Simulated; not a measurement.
**TiSb: response to strain**

Aim: deform TiSb (equal xx and yy strain of +2 %) and compute stress, forces and field gradients with LAPW, PAW and all-electron datasets made for the crystal.

Program: an electronic-structure code. Level of theory: DFT LDA, scalar-relativistic. These are calculated values, not measurements.

## Step 1: The starting structure

The structure is hexagonal, space group P6_3/mmc (No. 194). The conventional cell has a = 4.103 Å, b = 4.103 Å, c = 6.284 Å, α = 90.00°, β = 90.00°, γ = 120.00°. Ti (site symmetry -3m) is surrounded by 6 Sb at 2.84 Å and 2 Ti at 3.14 Å. Around Sb (site symmetry -6m2) lie 6 Ti at 2.84 Å.

Structure file:

```xyz
4
Lattice="4.1033 0.0000 0.0000 -2.0516 3.5536 0.0000 0.0000 0.0000 6.2836" Properties=species:S:1:pos:R:3 pbc="T T T"
Ti    0.0000    0.0000    0.0000
Ti    0.0000    0.0000    3.1418
Sb    0.0000    2.3690    1.5709
Sb    2.0516    1.1845    4.7127
```

Atoms are numbered in the order of the input: Ti1, Ti2, Sb3, Sb4.

## Step 2: After the deformation

Space group P6_3/mmc before, P6_3/mmc after.

## Step 3: LAPW, all electrons

Contents of input.yaml:

```yaml
crystal:
  lattice:
    - [4.1853650992, 0.0, 0.0]
    - [-2.0926825497, 3.6246325001, 0.0]
    - [0.0, 0.0, 6.2836]
  atoms:
    - { symbol: Ti, position: [0.0, 0.0, 0.0] }
    - { symbol: Ti, position: [0.0, 0.0, 0.5] }
    - { symbol: Sb, position: [0.3333333333, 0.6666666667, 0.25] }
    - { symbol: Sb, position: [0.6666666667, 0.3333333333, 0.75] }
kpoints:
  mp_grid: { grid: [12, 12, 7] }
  band_path:
    path:
      - [0.0, 0.0, 0.0]
      - [0.5, 0.0, 0.0]
      - [0.3333333333, 0.3333333333, 0.0]
      - [0.0, 0.0, 0.0]
      - [0.0, 0.0, 0.5]
      - [0.5, 0.0, 0.5]
      - [0.3333333333, 0.3333333333, 0.5]
      - [0.0, 0.0, 0.5]
      - [0.5, 0.0, 0.5]
    npoints: 5
scf:
  occupations: { method: fermi_dirac, width: 0.03 }
hamiltonian:
  xc: lda
  pseudopotentials: { kind: all_electron, lapw: { basis_error: 0.001 } }
output:
  forces: true
  stress: true
  eigenvalues: true
```

Run with:

```console
dft run input.yaml --threads 1 --pin off --max-ram 4096MiB --backend cpu --events-out ev --progress --plain --runs-dir out
```

Output, cut to the lines that bear on the results:

```text
LAPW: plane waves up to 7.661 Å⁻¹, error target 1.0e-3 eV per atom; small_component_spin mean_spin; Ti in spheres of 1.412 Å, 12 of its electrons in bands, Dirac shells []; Sb in spheres of 1.471 Å, 23 of its electrons in bands, Dirac shells []
[...]
Pseudopotentials: kind: all_electron
Pseudopotential: Ti, LAPW, valence charge 12, Koelling and Harmon's equation, gaussian nucleus
Pseudopotential: Sb, LAPW, valence charge 23, Koelling and Harmon's equation, gaussian nucleus
Functional definition: SPW92
[...]
Crystal: 4 atoms, lattice volume = 95.325 Å³
Basis set: ecut = 223.6394339256309 eV, 735 PW (Γ), exchange–correlation at level 2
Bands: 42, of which v1, the nominal top of the filled ones, is band 35 counted from 1 (34 counted from 0)
Symmetry: 24 space group operations
Space group: P63/mmc (ITA 194), of the structure as read, at distance tolerance 4.6e-5 Å
k-points: 76 of 1008
[...]
SCF iter   1: F=—  HF=-398809.530961 eV  |F-HF|=—  |Δ(HF+E_count)|=         —  Δρ=2.10e-2  dr2=5.84e-1  ethr=8.26e-4  ⟨swp⟩=2.3  Hψ=20866  notcnv=0
[...]
the basis was enlarged: its passes take 229.0 KiB over the memory plan, 1 of 1 planned eigensolver slots
[...]
SCF iter  10: F=-398809.180752 eV  HF=-398809.180752 eV  |F-HF|=6.95e-8  |Δ(HF+E_count)|=   1.50e-7  Δρ=7.41e-6  dr2=7.70e-8  ethr=8.46e-10  ⟨swp⟩=2.0  Hψ=9478  notcnv=0
[...]
NSCF: frozen V_eff on 41 k-points
SCF converged after 10 iterations
Free energy (F): -398809.180752 eV
[...]
E sigma→0 (E₀):  -398809.175077 eV
Entropy (-TS):   -0.011349 eV (-2.837 meV/atom)
Fermi energy:    12.665584 eV
[...]
--- Forces (eV/Å), atoms counted from 1 ---
  atom   1  Ti    -0.00000000     0.00000000     0.00000000
  atom   2  Ti    -0.00000000     0.00000000    -0.00000000
  atom   3  Sb    -0.00000000     0.00000000     0.00000000
  atom   4  Sb     0.00000000     0.00000000    -0.00000000
[...]
--- Stress (GPa, compression-positive) ---
      -10.833897       0.000000       0.000000
        0.000000     -10.833897       0.000000
        0.000000       0.000000     -10.758362
  P = ⅓ Tr σ = -10.8087 GPa (-108.087 kbar)
--- Band table (eV; the first three rows and the last of 76) ---
[...]
```

Wall time 79 s (1 thread of Arm Neoverse V1, shared host); peak memory 0.69 GiB.

This run gives: pressure -10.81 GPa; no gap.

## Step 4: Frozen-core PAW

Contents of input.yaml:

```yaml
crystal:
  lattice:
    - [4.1853650992, 0.0, 0.0]
    - [-2.0926825497, 3.6246325001, 0.0]
    - [0.0, 0.0, 6.2836]
  atoms:
    - { symbol: Ti, position: [0.0, 0.0, 0.0] }
    - { symbol: Ti, position: [0.0, 0.0, 0.5] }
    - { symbol: Sb, position: [0.3333333333, 0.6666666667, 0.25] }
    - { symbol: Sb, position: [0.6666666667, 0.3333333333, 0.75] }
kpoints:
  mp_grid: { grid: [12, 12, 7] }
scf:
  occupations: { method: fermi_dirac, width: 0.03 }
hamiltonian:
  xc: lda
  pseudopotentials: { kind: paw }
output:
  forces: true
  stress: true
  eigenvalues: true
  efg: { contact_densities: true }
```

Run with:

```console
dft run input.yaml --threads 1 --pin off --max-ram 4096MiB --backend cpu --events-out ev --progress --plain --runs-dir out
```

Output, cut to the lines that bear on the results:

```text
Sb: output.efg is read without spin–orbit coupling, which moves field gradients at and beside such atoms by some per cent and up to a factor of two; PAW files take it under magnetization.noncollinear and magnetization.spin_orbit
[...]
Pseudopotentials: kind: paw
Pseudopotential: Ti, paw, valence charge 12, recommended cutoff 420 eV (normal)
Pseudopotential: Sb, paw, valence charge 15, recommended cutoff 420 eV (normal)
[... 1 set-up line as earlier in the session ...]
[...]
Crystal: 4 atoms, lattice volume = 95.325 Å³
Basis set: ecut = 420 eV, 1851 PW (Γ)
Bands: 33, of which v1, the nominal top of the filled ones, is band 27 counted from 1 (26 counted from 0)
[... 2 set-up lines as earlier in the session ...]
k-points: 76 of 1008
[...]
--- Stress (GPa, compression-positive) ---
      -10.848171       0.000000       0.000000
       -0.000000     -10.848171       0.000000
        0.000000       0.000000     -10.768170
  P = ⅓ Tr σ = -10.8215 GPa (-108.215 kbar)
--- PAW observables at the nuclei: V_zz in 10²¹ V/m², potentials from the cell's mean, atoms counted from 1 ---
  atom   1  Ti V_zz =    -5.499592   η = 0.0000   by run symmetry: allowed
            electrostatic potential = -2529.111489 V   contact ρ = 56415.643071 e/Å³
  atom   2  Ti V_zz =    -5.499592   η = 0.0000   by run symmetry: allowed
            electrostatic potential = -2529.111489 V   contact ρ = 56415.643071 e/Å³
  atom   3  Sb V_zz =    +3.035665   η = 0.0000   by run symmetry: allowed
            electrostatic potential = -8410.488186 V   contact ρ = 1344715.473563 e/Å³
  atom   4  Sb V_zz =    +3.035665   η = 0.0000   by run symmetry: allowed
            electrostatic potential = -8410.488186 V   contact ρ = 1344715.473563 e/Å³
--- Band table (eV; the first three rows and the last of 76) ---
[...]
```

It took 14 s on 1 thread of Arm Neoverse V1, shared host; peak memory 0.51 GiB.

In short: pressure -10.82 GPa; no gap; Vzz Ti1 -5.50 (η = 0.00), Sb3 3.04 (η = 0.00) (10²¹ V/m²).

## Step 5: All-electron PAW on datasets made for the crystal

input.yaml, as its differences from that of step 4:

```diff
@@ -16,3 +16,3 @@
   xc: lda
-  pseudopotentials: { kind: paw }
+  pseudopotentials: { kind: all_electron, datasets: crystal }
 output:
```

Run with:

```console
dft run input.yaml --threads 1 --pin off --max-ram 4096MiB --backend cpu --events-out ev --progress --plain --runs-dir out
```

Output, cut to the lines that bear on the results:

```text
[...]
band count auto-derived: 39 (N_el = 54.0; filled up to band 27; 33 by the electrons, moments and atoms)
Sb: output.efg is read without spin–orbit coupling, which moves field gradients at and beside such atoms by some per cent and up to a factor of two; PAW files take it under magnetization.noncollinear and magnetization.spin_orbit
[...]
[... 1 set-up line as earlier in the session ...]
Pseudopotential: Ti, paw, valence charge 12, recommended cutoff 240 eV (normal), Koelling and Harmon's equation, gaussian nucleus
Pseudopotential: Sb, paw, valence charge 15, recommended cutoff 240 eV (normal), Koelling and Harmon's equation, gaussian nucleus
[... 1 set-up line as earlier in the session ...]
[...]
Crystal: 4 atoms, lattice volume = 95.325 Å³
Basis set: ecut = 240 eV, 783 PW (Γ)
Bands: 39, of which v1, the nominal top of the filled ones, is band 27 counted from 1 (26 counted from 0)
[...]
--- Stress (GPa, compression-positive) ---
      -10.833592       0.000000       0.000000
        0.000000     -10.833592       0.000000
        0.000000       0.000000     -10.758956
  P = ⅓ Tr σ = -10.8087 GPa (-108.087 kbar)
--- PAW observables at the nuclei: V_zz in 10²¹ V/m², potentials from the cell's mean, atoms counted from 1 ---
  atom   1  Ti V_zz =    -5.606597   η = 0.0000   by run symmetry: allowed
            electrostatic potential = -2526.101641 V   contact ρ = 56462.175086 e/Å³
  atom   2  Ti V_zz =    -5.606597   η = 0.0000   by run symmetry: allowed
            electrostatic potential = -2526.101641 V   contact ρ = 56462.175086 e/Å³
  atom   3  Sb V_zz =    +3.076787   η = 0.0000   by run symmetry: allowed
            electrostatic potential = -8406.375415 V   contact ρ = 1344567.714827 e/Å³
  atom   4  Sb V_zz =    +3.076787   η = 0.0000   by run symmetry: allowed
            electrostatic potential = -8406.375415 V   contact ρ = 1344567.714827 e/Å³
--- Band table (eV; the first three rows and the last of 76) ---
[...]
```

Wall time 38 s (1 thread of Arm Neoverse V1, shared host); peak memory 0.82 GiB.

Result: pressure -10.81 GPa; no gap; Vzz Ti1 -5.61 (η = 0.00), Sb3 3.08 (η = 0.00) (10²¹ V/m²).

## Step 6: Stress and forces compared

Stress (GPa, compression positive):

| method | xx | yy | zz | yz | xz | xy |
| --- | --- | --- | --- | --- | --- | --- |
| LAPW | -10.83 | -10.83 | -10.76 | 0.00 | 0.00 | 0.00 |
| PAW | -10.85 | -10.85 | -10.77 | 0.00 | 0.00 | 0.00 |
| crystal datasets | -10.83 | -10.83 | -10.76 | 0.00 | 0.00 | 0.00 |

```
          method  pressure (GPa)  Vzz Ti1 (10²¹ V/m²)  Vzz Sb3 (10²¹ V/m²)  SCF cycles, by the record's count
            LAPW          -10.81                    –                    –                                 10
             PAW          -10.82                -5.50                 3.04                                  7
crystal datasets          -10.81                -5.61                 3.08                                 11
```

## Step 7: Results

```
                                 quantity                                                 value
                                 pressure  LAPW -10.81, PAW -10.82, crystal datasets -10.81 GPa
largest shear or deviatoric stress (LAPW)                                              0.05 GPa
```

In words: The largest part of the stress beyond the pressure is 0.05 GPa in size, in the zz component; the atoms are carried along and not relaxed. No run of the undeformed cell stands beside it, so pressure and stress hold what the given cell had before the change, as far as its symmetry allows. PAW: stress within 0.02 GPa of LAPW. Crystal datasets: stress within 0.01 GPa of LAPW. Spin-orbit coupling is left out, though the cell holds Sb; in elements this heavy it can shift bands and gaps by tenths of an eV.
